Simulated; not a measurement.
# CuNH2 (triplet): PBE, r2SCAN, PBE0, B3LYP, wB97M-V over vertical spin and charge gaps, def2-SVP

How well do these functionals follow the top wave-function level for CuNH2 (triplet) over vertical spin and charge gaps?

The runs use an electronic-structure code, Gaussian basis; def2-SVP, all electrons in the functionals.

The runs, in order: PBE, r2SCAN, PBE0, B3LYP, wB97M-V, at charge 0, triplet; charge 0, singlet; charge 0, quintet; charge 1, doublet; charge 1, quartet.

8 further runs of the same task are left out: 2 for a known fault of the program, 6 set aside as unsound or not needed.

**1. The geometry**

The geometry is a PBE0/def2-TZVP stationary point (not a proven minimum).

4 atoms, charge 0, spin multiplicity 3.

Atoms are counted from 1 here; the program's logs count them from 0.

Bond lengths: Cu1–N2 1.838 Å, N2–H3 1.017 Å, N2–H4 1.017 Å. Angles: Cu1–N2–H3 125.8°, Cu1–N2–H4 125.8°, H3–N2–H4 108.5°.

No dispersion term is added; wB97M-V holds VV10 nonlocal correlation. B3LYP takes the VWN-RPA correlation.

The geometry shown and the zero of energy belong to the point charge 0, triplet. The yardstick, UCCSD(T), and other wave-function levels (R restricted, U unrestricted, valence and pair active spaces) come from earlier runs.

**2. PBE, charge 0, triplet**

Contents of in.yaml:

```yaml
crystal:
  periodic: [false, false, false]
  atoms:
    - {symbol: Cu, position_ang: [0.000000, 0.000000, 0.385068]}
    - {symbol: N, position_ang: [0.000000, 0.000000, -1.452436]}
    - {symbol: H, position_ang: [0.000000, 0.825104, -2.046587]}
    - {symbol: H, position_ang: [0.000000, -0.825104, -2.046587]}
basis:
  gaussian: {orbitals: def2-SVP}
magnetization: {spin_polarized: true, initial_magnetization: 2}
hamiltonian: {xc: {name: PBE}}
output: {orbitals: {seedname: orbitals}}
```

Run with:

```console
dft run in.yaml --threads 1 --pin off --events-out ev --progress --plain --max-ram 2816MiB --backend cpu
```

Standard output, cut to the lines that bear on the results:

```text
Functional definition: PBE
  name "PBE"
  cite "Perdew, Burke & Ernzerhof, Phys. Rev. Lett. 77, 3865 (1996) doi:10.1103/PhysRevLett.77.3865"
  parent pbe
[...]
672 factors; their error is unknown
[...]
mean field -46145.01256398 eV, -1695.7979335132 hartree, gradient 1.7e-5 eV, S^2 2.003406; 11 other end points of the search recorded, 0 dependent functions left out
reference -46145.01261645 eV, -1695.7979354416 hartree; 20, 18 occupied and 35, 37 virtual orbitals, 672 factors
Total energy: -46145.01261645 eV, -1695.7979354416 hartree
```

Run time: 8 s. Hardware: 1 thread of AMD EPYC 7R13, shared host.

From the report: ⟨S²⟩ of the determinant 2.003 (pure triplet: 2.00).

**3. PBE, charge 0, singlet**

in.yaml, as its differences from that of step 2:

```diff
@@ -9,3 +9,3 @@
   gaussian: {orbitals: def2-SVP}
-magnetization: {spin_polarized: true, initial_magnetization: 2}
+magnetization: {spin_polarized: true, initial_magnetization: 0}
 hamiltonian: {xc: {name: PBE}}
```

Launched as before.

Standard output, cut to the lines that bear on the results:

```text
Functional definition: PBE
  name "PBE"
  cite "Perdew, Burke & Ernzerhof, Phys. Rev. Lett. 77, 3865 (1996) doi:10.1103/PhysRevLett.77.3865"
  parent pbe
[...]
672 factors; their error is unknown
[...]
mean field -46145.91286095 eV, -1695.8310188167 hartree, gradient 4.4e-6 eV, S^2 0.000000; 12 other end points of the search recorded, 0 dependent functions left out
reference -46145.91290562 eV, -1695.8310204583 hartree; 19, 19 occupied and 36, 36 virtual orbitals, 672 factors
Total energy: -46145.91290562 eV, -1695.8310204583 hartree
```

It took 7.5 s on 1 thread of AMD EPYC 7R13, shared host.

From the report: ⟨S²⟩ of the determinant 0.000 (pure singlet: 0.00).

From charge 0, triplet: -20.8 kcal/mol.

**4. PBE, charge 0, quintet**

in.yaml, as its differences from that of step 3:

```diff
@@ -9,3 +9,3 @@
   gaussian: {orbitals: def2-SVP}
-magnetization: {spin_polarized: true, initial_magnetization: 0}
+magnetization: {spin_polarized: true, initial_magnetization: 4}
 hamiltonian: {xc: {name: PBE}}
```

The command is unchanged.

Standard output, cut to the lines that bear on the results:

```text
Functional definition: PBE
  name "PBE"
  cite "Perdew, Burke & Ernzerhof, Phys. Rev. Lett. 77, 3865 (1996) doi:10.1103/PhysRevLett.77.3865"
  parent pbe
[...]
672 factors; their error is unknown
[...]
mean field -46138.11320480 eV, -1695.5443867400 hartree, gradient 1.1e-5 eV, S^2 6.002803; 14 other end points of the search recorded, 0 dependent functions left out
reference -46138.11325355 eV, -1695.5443885317 hartree; 21, 17 occupied and 34, 38 virtual orbitals, 672 factors
Total energy: -46138.11325355 eV, -1695.5443885317 hartree
```

It took 17 s on 1 thread of AMD EPYC 7R13, shared host.

From the report: ⟨S²⟩ of the determinant 6.003 (pure quintet: 6.00).

From charge 0, triplet: +159.1 kcal/mol.

**5. PBE, charge 1, doublet**

in.yaml, as its differences from that of step 4:

```diff
@@ -9,3 +9,4 @@
   gaussian: {orbitals: def2-SVP}
-magnetization: {spin_polarized: true, initial_magnetization: 4}
+total_charge: 1
+magnetization: {spin_polarized: true, initial_magnetization: 1}
 hamiltonian: {xc: {name: PBE}}
```

The command is unchanged.

Standard output, cut to the lines that bear on the results:

```text
Functional definition: PBE
  name "PBE"
  cite "Perdew, Burke & Ernzerhof, Phys. Rev. Lett. 77, 3865 (1996) doi:10.1103/PhysRevLett.77.3865"
  parent pbe
[...]
672 factors; their error is unknown
[...]
mean field -46138.78302868 eV, -1695.5690023136 hartree, gradient 7.6e-5 eV, S^2 0.753493; 10 other end points of the search recorded, 0 dependent functions left out
reference -46138.78310669 eV, -1695.5690051806 hartree; 19, 18 occupied and 36, 37 virtual orbitals, 672 factors
Total energy: -46138.78310669 eV, -1695.5690051806 hartree
```

Run time: 7.5 s. Hardware: 1 thread of AMD EPYC 7R13, shared host.

From the report: ⟨S²⟩ of the determinant 0.753 (pure doublet: 0.75).

From charge 0, triplet: +143.7 kcal/mol.

**6. PBE, charge 1, quartet**

in.yaml, as its differences from that of step 5:

```diff
@@ -10,3 +10,3 @@
 total_charge: 1
-magnetization: {spin_polarized: true, initial_magnetization: 1}
+magnetization: {spin_polarized: true, initial_magnetization: 3}
 hamiltonian: {xc: {name: PBE}}
```

Same command.

Standard output, cut to the lines that bear on the results:

```text
Functional definition: PBE
  name "PBE"
  cite "Perdew, Burke & Ernzerhof, Phys. Rev. Lett. 77, 3865 (1996) doi:10.1103/PhysRevLett.77.3865"
  parent pbe
[...]
672 factors; their error is unknown
[...]
mean field -46135.02489973 eV, -1695.4308936219 hartree, gradient 2.0e-5 eV, S^2 3.753280; 11 other end points of the search recorded, 0 dependent functions left out
reference -46135.02495927 eV, -1695.4308958100 hartree; 20, 17 occupied and 35, 38 virtual orbitals, 672 factors
Total energy: -46135.02495927 eV, -1695.4308958100 hartree
```

Wall time 9.5 s (1 thread of AMD EPYC 7R13, shared host).

From the report: ⟨S²⟩ of the determinant 3.753 (pure quartet: 3.75).

From charge 0, triplet: +230.3 kcal/mol.

**7. r2SCAN, charge 0, triplet**

in.yaml, as its differences from that of step 6:

```diff
@@ -9,5 +9,3 @@
   gaussian: {orbitals: def2-SVP}
-total_charge: 1
-magnetization: {spin_polarized: true, initial_magnetization: 3}
-hamiltonian: {xc: {name: PBE}}
-output: {orbitals: {seedname: orbitals}}
+magnetization: {spin_polarized: true, initial_magnetization: 2}
+hamiltonian: {xc: {name: r2SCAN}}
```

Launched as before.

Standard output, cut to the lines that bear on the results:

```text
Functional definition: r2SCAN
  name "r2SCAN"
  cite "Furness, Kaplan, Ning, Perdew & Sun, J. Phys. Chem. Lett. 11, 8208 (2020) doi:10.1021/acs.jpclett.0c02405"
  cite "Furness, Kaplan, Ning, Perdew & Sun, J. Phys. Chem. Lett. 11, 9248 (2020) doi:10.1021/acs.jpclett.0c03077"
  parent r2scan
[...]
672 factors; their error is unknown
[...]
mean field -46152.45523831 eV, -1696.0714467503 hartree, gradient 2.4e-5 eV, S^2 2.008692; 13 other end points of the search recorded, 0 dependent functions left out
reference -46152.45526452 eV, -1696.0714477133 hartree; 20, 18 occupied and 35, 37 virtual orbitals, 672 factors
Total energy: -46152.45526452 eV, -1696.0714477133 hartree
```

Wall time 20 s (1 thread of AMD EPYC 7R13, shared host).

From the report: ⟨S²⟩ of the determinant 2.009 (pure triplet: 2.00).

**8. r2SCAN, charge 0, singlet**

in.yaml, as its differences from that of step 7:

```diff
@@ -9,3 +9,3 @@
   gaussian: {orbitals: def2-SVP}
-magnetization: {spin_polarized: true, initial_magnetization: 2}
+magnetization: {spin_polarized: true, initial_magnetization: 0}
 hamiltonian: {xc: {name: r2SCAN}}
```

Launched as before.

Standard output, cut to the lines that bear on the results:

```text
Functional definition: r2SCAN
  name "r2SCAN"
  cite "Furness, Kaplan, Ning, Perdew & Sun, J. Phys. Chem. Lett. 11, 8208 (2020) doi:10.1021/acs.jpclett.0c02405"
  cite "Furness, Kaplan, Ning, Perdew & Sun, J. Phys. Chem. Lett. 11, 9248 (2020) doi:10.1021/acs.jpclett.0c03077"
  parent r2scan
[...]
672 factors; their error is unknown
[...]
mean field -46153.21646839 eV, -1696.0994214395 hartree, gradient 4.6e-6 eV, S^2 0.000000; 8 other end points of the search recorded, 0 dependent functions left out
reference -46153.21648688 eV, -1696.0994221191 hartree; 19, 19 occupied and 36, 36 virtual orbitals, 672 factors
Total energy: -46153.21648688 eV, -1696.0994221191 hartree
```

Wall time 12 s (1 thread of AMD EPYC 7R13, shared host).

From the report: ⟨S²⟩ of the determinant 0.000 (pure singlet: 0.00).

From charge 0, triplet: -17.6 kcal/mol.

**9. r2SCAN, charge 0, quintet**

in.yaml, as its differences from that of step 8:

```diff
@@ -9,3 +9,4 @@
   gaussian: {orbitals: def2-SVP}
-magnetization: {spin_polarized: true, initial_magnetization: 0}
+magnetization: {spin_polarized: true, initial_magnetization: 4}
 hamiltonian: {xc: {name: r2SCAN}}
+output: {forces: true}
```

Same command.

Standard output:

```text
Functional definition: r2SCAN
  name "r2SCAN"
  cite "Furness, Kaplan, Ning, Perdew & Sun, J. Phys. Chem. Lett. 11, 8208 (2020) doi:10.1021/acs.jpclett.0c02405"
  cite "Furness, Kaplan, Ning, Perdew & Sun, J. Phys. Chem. Lett. 11, 9248 (2020) doi:10.1021/acs.jpclett.0c03077"
  parent r2scan
  parameter k0 = 0.174
  parameter k1 = 0.065
  parameter a1 = 4.9479
  exchange = r2scan_x(k0 = k0, k1 = k1, a1 = a1)
  correlation = r2scan_c
672 factors; their error is unknown
mean field evaluation 1: about -46126.6147 eV, gradient 6.2e1 eV
mean field evaluation 2: about -45990.1073 eV, gradient 1.4e2 eV
mean field evaluation 4: about -46141.9897 eV, gradient 2.5e1 eV
mean field evaluation 8: about -46145.9199 eV, gradient 3.8e-1 eV
mean field evaluation 16: about -46145.8885 eV, gradient 3.5e-3 eV
mean field evaluation 32: about -46143.0919 eV, gradient 1.5e1 eV
mean field evaluation 64: about -46145.3187 eV, gradient 2.4e0 eV
mean field evaluation 96: about -46145.8997 eV, gradient 2.3e-3 eV
mean field evaluation 128: about -46145.8756 eV, gradient 1.5e0 eV
mean field evaluation 160: about -46145.1226 eV, gradient 4.4e0 eV
mean field evaluation 192: about -46145.8997 eV, gradient 1.8e-6 eV
mean field -46145.89968538 eV, -1695.8305346233 hartree, gradient 1.8e-6 eV, S^2 6.005855; 19 other end points of the search recorded, 0 dependent functions left out
the calculation of the forces begins
reference -46145.89971105 eV, -1695.8305355668 hartree; 21, 17 occupied and 34, 38 virtual orbitals, 672 factors
WARN: the results are in doubt because the forces break the atoms' symmetry
Total energy: -46145.89971105 eV, -1695.8305355668 hartree
Atom 0 at     0.000000     0.000000     0.385068 Å, force    -0.000000    -0.313058     1.305268 eV/Å
Atom 1 at     0.000000     0.000000    -1.452436 Å, force     0.000000    -1.610293     0.503057 eV/Å
Atom 2 at     0.000000     0.825104    -2.046587 Å, force    -0.000000     2.474241    -1.945248 eV/Å
Atom 3 at     0.000000    -0.825104    -2.046587 Å, force    -0.000000    -0.550890     0.136922 eV/Å
Dipole moment:     0.000000    -0.056597    -0.454495 e Å
In doubt: the forces break the atoms' symmetry
```

Wall time 37 s (1 thread of AMD EPYC 7R13, shared host).

From the report: ⟨S²⟩ of the determinant 6.006 (pure quintet: 6.00). Mind the lines of doubt at the end of the log.

From charge 0, triplet: +151.2 kcal/mol.

**10. r2SCAN, charge 1, doublet**

in.yaml, as its differences from that of step 9:

```diff
@@ -9,4 +9,4 @@
   gaussian: {orbitals: def2-SVP}
-magnetization: {spin_polarized: true, initial_magnetization: 4}
+total_charge: 1
+magnetization: {spin_polarized: true, initial_magnetization: 1}
 hamiltonian: {xc: {name: r2SCAN}}
-output: {forces: true}
```

Launched as before.

Standard output, cut to the lines that bear on the results:

```text
Functional definition: r2SCAN
  name "r2SCAN"
  cite "Furness, Kaplan, Ning, Perdew & Sun, J. Phys. Chem. Lett. 11, 8208 (2020) doi:10.1021/acs.jpclett.0c02405"
  cite "Furness, Kaplan, Ning, Perdew & Sun, J. Phys. Chem. Lett. 11, 9248 (2020) doi:10.1021/acs.jpclett.0c03077"
  parent r2scan
[...]
672 factors; their error is unknown
[...]
mean field -46146.26424190 eV, -1695.8439318283 hartree, gradient 1.1e-5 eV, S^2 0.756746; 3 other end points of the search recorded, 0 dependent functions left out
reference -46146.26428003 eV, -1695.8439332297 hartree; 19, 18 occupied and 36, 37 virtual orbitals, 672 factors
Total energy: -46146.26428003 eV, -1695.8439332297 hartree
```

Run time: 6 s. Hardware: 1 thread of AMD EPYC 7R13, shared host.

From the report: ⟨S²⟩ of the determinant 0.757 (pure doublet: 0.75).

From charge 0, triplet: +142.8 kcal/mol.

**11. r2SCAN, charge 1, quartet**

in.yaml, as its differences from that of step 10:

```diff
@@ -10,3 +10,4 @@
 total_charge: 1
-magnetization: {spin_polarized: true, initial_magnetization: 1}
+magnetization: {spin_polarized: true, initial_magnetization: 3}
 hamiltonian: {xc: {name: r2SCAN}}
+output: {forces: true}
```

Same command.

Standard output:

```text
Functional definition: r2SCAN
  name "r2SCAN"
  cite "Furness, Kaplan, Ning, Perdew & Sun, J. Phys. Chem. Lett. 11, 8208 (2020) doi:10.1021/acs.jpclett.0c02405"
  cite "Furness, Kaplan, Ning, Perdew & Sun, J. Phys. Chem. Lett. 11, 9248 (2020) doi:10.1021/acs.jpclett.0c03077"
  parent r2scan
  parameter k0 = 0.174
  parameter k1 = 0.065
  parameter a1 = 4.9479
  exchange = r2scan_x(k0 = k0, k1 = k1, a1 = a1)
  correlation = r2scan_c
672 factors; their error is unknown
mean field evaluation 1: about -46126.1329 eV, gradient 6.7e1 eV
mean field evaluation 2: about -45340.2690 eV, gradient 2.5e2 eV
mean field evaluation 4: about -46127.7780 eV, gradient 6.0e1 eV
mean field evaluation 8: about -46142.9002 eV, gradient 5.7e-1 eV
mean field evaluation 16: about -46142.8701 eV, gradient 1.7e-3 eV
mean field evaluation 32: about -46141.9474 eV, gradient 5.5e0 eV
mean field -46142.87014222 eV, -1695.7192009658 hartree, gradient 2.5e-5 eV, S^2 3.756328; 8 other end points of the search recorded, 0 dependent functions left out
the calculation of the forces begins
reference -46142.87017637 eV, -1695.7192022207 hartree; 20, 17 occupied and 35, 38 virtual orbitals, 672 factors
Total energy: -46142.87017637 eV, -1695.7192022207 hartree
Atom 0 at     0.000000     0.000000     0.385068 Å, force    -0.000000    -0.000000     1.831407 eV/Å
Atom 1 at     0.000000     0.000000    -1.452436 Å, force     0.000000    -0.000000    -1.149274 eV/Å
Atom 2 at     0.000000     0.825104    -2.046587 Å, force    -0.000000     0.882799    -0.341066 eV/Å
Atom 3 at     0.000000    -0.825104    -2.046587 Å, force    -0.000000    -0.882799    -0.341066 eV/Å
Dipole moment:    -0.000000    -0.000000    -0.933097 e Å
```

Run time: 11 s. Hardware: 1 thread of AMD EPYC 7R13, shared host.

From the report: ⟨S²⟩ of the determinant 3.756 (pure quartet: 3.75).

From charge 0, triplet: +221.0 kcal/mol.

**12. PBE0, charge 0, triplet**

in.yaml, as its differences from that of step 11:

```diff
@@ -9,5 +9,4 @@
   gaussian: {orbitals: def2-SVP}
-total_charge: 1
-magnetization: {spin_polarized: true, initial_magnetization: 3}
-hamiltonian: {xc: {name: r2SCAN}}
-output: {forces: true}
+magnetization: {spin_polarized: true, initial_magnetization: 2}
+hamiltonian: {xc: {name: PBE0}}
+output: {orbitals: {seedname: orbitals}}
```

Launched as before.

Standard output, cut to the lines that bear on the results:

```text
Functional definition: PBE0
  name "PBE0"
  cite "Adamo & Barone, J. Chem. Phys. 110, 6158 (1999) doi:10.1063/1.478522"
  cite "Perdew, Burke & Ernzerhof, Phys. Rev. Lett. 77, 3865 (1996) doi:10.1103/PhysRevLett.77.3865"
  parent pbe
[...]
594 factors; integrals over basis functions are off by at most 8.5e-4 eV
[...]
mean field -46145.04728090 eV, -1695.7992093366 hartree, gradient 1.2e-5 eV, S^2 2.008330; 3 other end points of the search recorded, 0 dependent functions left out
reference -46145.04732039 eV, -1695.7992107877 hartree; 20, 18 occupied and 35, 37 virtual orbitals, 594 factors
Total energy: -46145.04732039 eV, -1695.7992107877 hartree
```

Run time: 3 s. Hardware: 1 thread of AMD EPYC 7R13, shared host.

From the report: ⟨S²⟩ of the determinant 2.008 (pure triplet: 2.00).

(Continued in part 2 of 3.)
